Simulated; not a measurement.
**GeO2 (triplet): geometry optimisation**

Aim: relax a generated start of GeO2 (triplet) and see which bonds hold.

Method: UKS PBE0/def2-TZVP; program: unnamed code, Gaussian basis.

## Step 1: Where the work starts

3 atoms, charge 0, spin multiplicity 3.

Atoms are counted from 1 here; the program's logs count them from 0.

Bond lengths: Ge1–O2 1.895 Å, O2–O3 1.314 Å. Angles: Ge1–O2–O3 119.1°.

Coordinates:

```xyz
3
charge 0, multiplicity 3
Ge   -0.69038   -0.11281   -0.00117
O     1.04340    0.65234    0.00567
O     2.09103   -0.14017   -0.00036
```

The start was built by rule and, where that kept it together, relaxed with GFN2-xTB. Sticks and bond lists go by distance. No spin-orbit coupling is included. 

## Step 2: The run

in.yaml reads:

```yaml
crystal:
  periodic: [false, false, false]
  atoms:
    - {symbol: Ge, position_ang: [-0.690378, -0.112808, -0.001169]}
    - {symbol: O, position_ang: [1.043405, 0.652341, 0.005673]}
    - {symbol: O, position_ang: [2.091028, -0.140172, -0.000364]}
basis:
  gaussian: {orbitals: def2-TZVP}
magnetization: {spin_polarized: true, initial_magnetization: 2}
hamiltonian: {xc: pbe0}
relax: {f_tol: 0.004, max_steps: 80}
```

Command:

```
$ dft run in.yaml --threads 1 --pin off --events-out ev --progress --plain --max-ram 2176MiB
```

Standard output:

```text
Functional definition: PBE0
  name "PBE0"
  cite "Adamo & Barone, J. Chem. Phys. 110, 6158 (1999) doi:10.1063/1.478522"
  cite "Perdew, Burke & Ernzerhof, Phys. Rev. Lett. 77, 3865 (1996) doi:10.1103/PhysRevLett.77.3865"
  parent pbe
  parameter a = 0.25
  parameter kappa = 0.804
  parameter beta = 0.06672455060314922
  exchange = (1 - a)*pbe_x(kappa = kappa, mu = beta*pi^2/3) + a*exact_x
  correlation = pbe_c(beta = beta)
703 factors; their error is unknown
mean field evaluation 1: about -60594.9277 eV, gradient 2.5e1 eV
mean field evaluation 2: about -60563.7307 eV, gradient 7.7e1 eV
mean field evaluation 4: about -60597.2955 eV, gradient 9.2e0 eV
mean field evaluation 8: about -60597.5733 eV, gradient 1.4e-1 eV
mean field evaluation 16: about -60597.8595 eV, gradient 9.1e-4 eV
mean field evaluation 32: about -60597.7090 eV, gradient 5.1e0 eV
mean field -60597.85949968 eV, -2226.9302619089 hartree, gradient 2.2e-6 eV, S^2 2.008327; 2 other end points of the search recorded, 0 dependent functions left out
the calculation of the forces begins
reference -60597.85952024 eV, -2226.9302626643 hartree; 25, 23 occupied and 85, 87 virtual orbitals, 703 factors
relax step   1: F+E_penalty+E_count = -60597.85949968 eV  Δ(F+E_penalty+E_count) = +0.000e0 eV  max|allowed force component| = 5.773e-1 eV/Å  Δτ_max = 0.0000 Å  (86 SCF iters, accepted)
these checks for a lower state are left out or cut short: starts, cluster_reference, orbital_swaps, neighbouring_geometries, increment
703 factors; their error is unknown
mean field -60597.87923771 eV, -2226.9309872679 hartree, gradient 1.2e-6 eV, S^2 2.008351; 0 other end points of the search recorded, 0 dependent functions left out
the calculation of the forces begins
reference -60597.87925818 eV, -2226.9309880203 hartree; 25, 23 occupied and 85, 87 virtual orbitals, 703 factors
relax step   2: F+E_penalty+E_count = -60597.87923771 eV  Δ(F+E_penalty+E_count) = -1.974e-2 eV  max|allowed force component| = 3.497e-1 eV/Å  Δτ_max = 0.0293 Å  (57 SCF iters, accepted)
these checks for a lower state are left out or cut short: starts, cluster_reference, orbital_swaps, neighbouring_geometries, increment
703 factors; their error is unknown
mean field evaluation 64: about -60597.8892 eV, gradient 1.1e-5 eV
mean field -60597.88918728 eV, -2226.9313529080 hartree, gradient 1.1e-5 eV, S^2 2.008454; 0 other end points of the search recorded, 0 dependent functions left out
the calculation of the forces begins
reference -60597.88920769 eV, -2226.9313536581 hartree; 25, 23 occupied and 85, 87 virtual orbitals, 703 factors
relax step   3: F+E_penalty+E_count = -60597.88918728 eV  Δ(F+E_penalty+E_count) = -9.950e-3 eV  max|allowed force component| = 1.139e-2 eV/Å  Δτ_max = 0.0372 Å  (54 SCF iters, accepted)
these checks for a lower state are left out or cut short: starts, cluster_reference, orbital_swaps, neighbouring_geometries, increment
703 factors; their error is unknown
mean field -60597.88920104 eV, -2226.9313534135 hartree, gradient 4.3e-6 eV, S^2 2.008454; 0 other end points of the search recorded, 0 dependent functions left out
the calculation of the forces begins
reference -60597.88922145 eV, -2226.9313541637 hartree; 25, 23 occupied and 85, 87 virtual orbitals, 703 factors
relax step   4: F+E_penalty+E_count = -60597.88920104 eV  Δ(F+E_penalty+E_count) = -1.376e-5 eV  max|allowed force component| = 7.198e-4 eV/Å  Δτ_max = 0.0014 Å  (57 SCF iters, accepted)
703 factors; their error is unknown
mean field evaluation 96: about -60597.8892 eV, gradient 1.4e-2 eV
mean field -60597.88920104 eV, -2226.9313534135 hartree, gradient 4.3e-6 eV, S^2 2.008454; 3 other end points of the search recorded, 0 dependent functions left out
the calculation of the forces begins
reference -60597.88922145 eV, -2226.9313541637 hartree; 25, 23 occupied and 85, 87 virtual orbitals, 703 factors
Total energy: -60597.88922145 eV, -2226.9313541637 hartree
Atom 0 at    -0.626229    -0.130157    -0.001286 Å, force    -0.000399    -0.000377    -0.000003 eV/Å
Atom 1 at     1.038260     0.702896     0.006081 Å, force     0.000346     0.000720     0.000006 eV/Å
Atom 2 at     2.032023    -0.173378    -0.000655 Å, force     0.000053    -0.000343    -0.000003 eV/Å
Dipole moment:    -0.534529    -0.102564    -0.001029 e Å
```

It took 25 s on 1 thread of Intel Xeon 6975P-C, shared host; peak memory 0.35 GiB.

Relaxation path:

```csv
step,energy from step 1 (eV),largest force component (eV/Å)
1,0.0000,0.5773
2,-0.0197,0.3497
3,-0.0297,0.0114
4,-0.0297,0.0007
```

Distances of close pairs at the start and the end, largest changes first:

```csv
bond,before (Å),after (Å),change (Å)
Ge1–O2,1.895,1.861,-0.034
O2–O3,1.314,1.325,+0.011
```

Mulliken charges at the end point, from the report:

```csv
atom,value (e)
Ge1,0.34
O2,-0.20
O3,-0.14
```

At the end: Bond lengths: Ge1–O2 1.861 Å, O2–O3 1.325 Å. Angles: Ge1–O2–O3 112.0°.

## Step 3: Outcome

```
                  quantity           value
                     steps               4
             energy gained        0.030 eV
shift from the start (rms)         0.062 Å
              total energy  -60597.8892 eV
             dipole moment          2.61 D
                      ⟨S²⟩           2.008
```

In words: The bonds of the start are those of the end. Ge1–O2 went from 1.895 to 1.861 Å. No vibrations were run, so this is a stationary point, not a proven minimum, and this spin need not be the ground state's.
